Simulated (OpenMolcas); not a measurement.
**Ho²⁺ among point charges: CASSCF levels and susceptibility**

How does a field of 2 point charges split the states of Ho²⁺, and what χT follows?

Method: state-averaged CASSCF, spin-orbit coupling by RASSI with atomic mean-field integrals. Code: OpenMolcas 26.06.

## 1. The atom as given

```
Species                           : Ho²⁺ (holmium, Z = 67, 65 electrons)
Basis                             : ANO-RCC-VDZP [7s6p4d2f1g], 68 functions
Scalar Hamiltonian                : DKH2, point nucleus
Inactive shells                   : 1s 2s 2p 3s 3p 3d 4s 4p 4d 5s 5p
Active space                      : 11 electrons in 7 orbitals (4f)
Some configurations of this space : 4f¹¹
Orbitals                          : optimised for the highest spin of each parity, averaged over all roots
```

The outer shells:

4f11
```
4f [↑↓][↑↓][↑↓][↑↓][↑ ][↑ ][↑ ]
```

The ion sits among 2 point charges of -2 e arranged as a linear pair (D∞h), 2.33 Å from the ion.

Each step is its own input file, run in one work folder so that later steps find the files of earlier ones. Labels, J, g values, rates, χT and fits are worked out afterwards by a script from the matrices that RASSI stores. The input lists half of the charges; inversion (Group=XYZ) makes the rest.

## 2. Basis and integrals

a.inp reads:

```
&GATEWAY
Coord
1

Ho 0.0 0.0 0.0
Basis=ANO-RCC-VDZP
Group=XYZ
NoMove
AngMom=0.0 0.0 0.0
AMFI
XField
1 Angstrom 0
0.000000 0.000000 2.330000 -2.000000
&SEWARD
```

The run is started by

```bash
$ OMP_NUM_THREADS=1 MOLCAS_MEM=2252 MOLCAS_PROJECT=a pymolcas a.inp > a.log
```

Output:

```text
Basis set label: HO.ANO-RCC...7S6P4D2F1G.

      Electronic valence basis set:
      ------------------
      Associated Effective Charge  67.000000 au
      Associated Actual Charge     67.000000 au
      Nuclear Model: Point charge

      Shell  nPrim  nBasis  Cartesian Spherical Contaminant
         s      25       7        X
         p      22       6        X
         d      15       4                 X
         f      11       2                 X
         g       4       1                 X
                  Relativistic Douglas-Kroll-Hess integrals:
                    - DKH order of Hamiltonian: 2
                    - DKH order of Properties : 0
                  Atomic mean-field integrals
```

## 3. CASSCF: quartets of odd parity, 35 roots

a.inp reads:

```
&RASSCF
FileOrb=start.orb
Symmetry=2
Spin=4
nActEl=11 0 0
Inactive=15 12
Ras2=0 7
CIRoot=35 35 1
SDav=35
CIMx=300
Iter=120 100
PrWF=0.3
OrbListing=Nothing
MaxOrb=0
>>> COPY $Project.JobIph JOB001
```

start.orb holds the contracted functions of the basis, ordered by shell, or the orbitals of the step before.

Output:

```text
Wave function specifications:
      -----------------------------

      Number of closed shell electrons          54
      Number of electrons in active shells      11
      Max number of holes in RAS1 space          0
      Max nr of electrons in RAS3 space          0
      Number of inactive orbitals               27
      Number of active orbitals                  7
      Number of secondary orbitals              34
      Spin quantum number                      1.5
      State symmetry                             2
Orbital specifications:
      -----------------------

      Symmetry species                           1   2
                                                ag  au
      Frozen orbitals                            0   0
      Inactive orbitals                         15  12
      Active orbitals                            0   7
      RAS1 orbitals                              0   0
      RAS2 orbitals                              0   7
      RAS3 orbitals                              0   0
      Secondary orbitals                        21  13
      Deleted orbitals                           0   0
      Number of basis functions                 36  32
      Number of CSFs                            35
      Number of root(s) required                35
      Iter CI   SX   CI       RASSCF       Energy    max ROT     max BLB   max BLB  Level Ln srch  Step   QN
          iter iter root      energy       change     param      element    value   shift minimum  type update
 Nr of preliminary CI iterations:   1
      Total energies have been shifted. Add               -12000.00 au
        1   1   11    0  -605.98034012    0.00E+00   3.11E-02   19  32 2 -1.43E-01*  0.16   0.00    SX    NO
        2   1   11    0  -605.98582218   -5.48E-03* -3.17E-02   16  29 2  1.47E-01*  0.00   0.00    SX    NO
        3   1   11    0  -605.97455929    1.13E-02*  3.88E-02   19  32 2 -1.82E-01*  0.21   0.00    SX    NO
        4   1   10    0  -605.96286136    1.17E-02* -4.70E-02   13  26 2  2.18E-01*  0.00   0.00    SX    NO
        5   1   11    0  -605.94020088    2.27E-02* -3.14E-02   19  32 2 -2.65E-01*  0.27   0.44    SX   YES
        6   1   10    0  -606.00173540   -6.15E-02* -5.87E-03   14  27 2  5.40E-02*  0.03   0.83    QN   YES
        7   1    9    0  -606.00433207   -2.60E-03* -1.27E-03   13  26 2 -6.91E-03*  0.07   0.89    QN   YES
        8   1    8    0  -606.00437891   -4.68E-05*  1.99E-04   11  21 2 -2.46E-04*  0.07   1.04    QN   YES
        9   1    7    0  -606.00437910   -1.85E-07*  6.18E-05   17  23 2 -6.27E-05   0.07   1.18    QN   YES
       10   1    5    0  -606.00437911   -1.01E-08* -9.00E-06   17  23 2 -9.46E-06   0.07   1.12    QN   YES
       11   1    4    0  -606.00437911   -2.87E-10   8.36E-07   11  21 2  1.80E-06   0.07   1.11    QN   YES
      Convergence after 11 iterations
       12   1    4    0  -606.00437911   -2.00E-11   8.36E-07   16  25 2  3.51E-07   0.07   1.11    QN   YES
      Natural orbitals and occupation numbers for root  1
      sym 2:   1.769923   1.304915   1.830871   1.188581   1.830871   1.304915   1.769923
      Natural orbitals and occupation numbers for root  2
      sym 2:   1.811786   1.586380   1.966318   1.403784   1.413620   1.188214   1.629899
      Natural orbitals and occupation numbers for root  3
      sym 2:   1.966318   1.188214   1.413620   1.403784   1.629899   1.586380   1.811786
::    RASSCF root number  1 Total energy: -12606.08455664
::    RASSCF root number  2 Total energy: -12606.08429260
::    RASSCF root number  3 Total energy: -12606.08429260
::    RASSCF root number  4 Total energy: -12606.08357741
::    RASSCF root number  5 Total energy: -12606.08357741
::    RASSCF root number  6 Total energy: -12606.08257997
::    RASSCF root number  7 Total energy: -12606.08257997
::    RASSCF root number  8 Total energy: -12606.08132448
::    RASSCF root number  9 Total energy: -12606.08132448
::    RASSCF root number 10 Total energy: -12606.07940285
::    RASSCF root number 11 Total energy: -12606.07940285
::    RASSCF root number 12 Total energy: -12606.07579505
::    RASSCF root number 13 Total energy: -12606.07579505
::    RASSCF root number 14 Total energy: -12606.01210125
::    RASSCF root number 15 Total energy: -12606.01210125
::    RASSCF root number 16 Total energy: -12606.00764819
::    RASSCF root number 17 Total energy: -12606.00764819
::    RASSCF root number 18 Total energy: -12606.00538239
::    RASSCF root number 19 Total energy: -12606.00224836
::    RASSCF root number 20 Total energy: -12606.00224836
::    RASSCF root number 21 Total energy: -12605.99965870
::    RASSCF root number 22 Total energy: -12605.96190766
::    RASSCF root number 23 Total energy: -12605.96111925
::    RASSCF root number 24 Total energy: -12605.96111925
::    RASSCF root number 25 Total energy: -12605.96073104
::    RASSCF root number 26 Total energy: -12605.96073104
::    RASSCF root number 27 Total energy: -12605.95798141
::    RASSCF root number 28 Total energy: -12605.95798141
::    RASSCF root number 29 Total energy: -12605.95645210
::    RASSCF root number 30 Total energy: -12605.95645210
```

## 4. Reference wave functions, doublets of odd parity, 112 roots

a.inp reads:

```
&RASSCF
FileOrb=start.orb
Symmetry=2
Spin=2
nActEl=11 0 0
Inactive=15 12
Ras2=0 7
CIRoot=112 112 1
SDav=112
CIMx=300
Iter=120 100
PrWF=0.3
OrbListing=Nothing
MaxOrb=0
CIOnly
>>> COPY $Project.JobIph JOB002
```

The run is started by

```bash
$ OMP_NUM_THREADS=1 MOLCAS_MEM=2252 MOLCAS_PROJECT=a pymolcas a.inp > a.log
```

Output:

```text
Wave function specifications:
      -----------------------------

      Number of closed shell electrons          54
      Number of electrons in active shells      11
      Max number of holes in RAS1 space          0
      Max nr of electrons in RAS3 space          0
      Number of inactive orbitals               27
      Number of active orbitals                  7
      Number of secondary orbitals              34
      Spin quantum number                      0.5
      State symmetry                             2
Orbital specifications:
      -----------------------

      Symmetry species                           1   2
                                                ag  au
      Frozen orbitals                            0   0
      Inactive orbitals                         15  12
      Active orbitals                            0   7
      RAS1 orbitals                              0   0
      RAS2 orbitals                              0   7
      RAS3 orbitals                              0   0
      Secondary orbitals                        21  13
      Deleted orbitals                           0   0
      Number of basis functions                 36  32
      Number of CSFs                           112
      Number of root(s) required               112
      Iter CI   SX   CI       RASSCF       Energy    max ROT     max BLB   max BLB  Level Ln srch  Step   QN
          iter iter root      energy       change     param      element    value   shift minimum  type update
 Nr of preliminary CI iterations:   1
        1   1    0    0-12605.88889415    0.00E+00   0.00E+00   18  31 2 -1.09E-02*  0.00   0.00    SX    NO
      Natural orbitals and occupation numbers for root  1
      sym 2:   1.616406   1.559510   1.523680   1.600808   1.523680   1.559510   1.616406
      Natural orbitals and occupation numbers for root  2
      sym 2:   1.616406   1.559510   1.523680   1.600808   1.523680   1.559510   1.616406
      Natural orbitals and occupation numbers for root  3
      sym 2:   1.627761   1.560930   1.634682   1.353252   1.634682   1.560930   1.627761
::    RASSCF root number  1 Total energy: -12606.00773099
::    RASSCF root number  2 Total energy: -12606.00773099
::    RASSCF root number  3 Total energy: -12606.00769501
::    RASSCF root number  4 Total energy: -12606.00769501
::    RASSCF root number  5 Total energy: -12606.00684967
::    RASSCF root number  6 Total energy: -12606.00684967
::    RASSCF root number  7 Total energy: -12606.00632551
::    RASSCF root number  8 Total energy: -12606.00632551
::    RASSCF root number  9 Total energy: -12606.00589778
::    RASSCF root number 10 Total energy: -12606.00589778
::    RASSCF root number 11 Total energy: -12606.00571526
::    RASSCF root number 12 Total energy: -12605.98574630
::    RASSCF root number 13 Total energy: -12605.98574630
::    RASSCF root number 14 Total energy: -12605.98222679
::    RASSCF root number 15 Total energy: -12605.98222679
::    RASSCF root number 16 Total energy: -12605.98002010
::    RASSCF root number 17 Total energy: -12605.98002010
::    RASSCF root number 18 Total energy: -12605.97863400
::    RASSCF root number 19 Total energy: -12605.97863400
::    RASSCF root number 20 Total energy: -12605.97816204
::    RASSCF root number 21 Total energy: -12605.97561191
::    RASSCF root number 22 Total energy: -12605.97520698
::    RASSCF root number 23 Total energy: -12605.97520698
::    RASSCF root number 24 Total energy: -12605.97410683
::    RASSCF root number 25 Total energy: -12605.97410683
::    RASSCF root number 26 Total energy: -12605.97230849
::    RASSCF root number 27 Total energy: -12605.97230849
::    RASSCF root number 28 Total energy: -12605.96963055
::    RASSCF root number 29 Total energy: -12605.96963055
::    RASSCF root number 30 Total energy: -12605.96580919
```

CIOnly: the orbitals of an earlier block are kept, and only the CI is solved.

(Part 1 of 2 ends here.)

Run time: the OpenMolcas run behind this took 20 s (wall time) on one thread (processor not recorded).
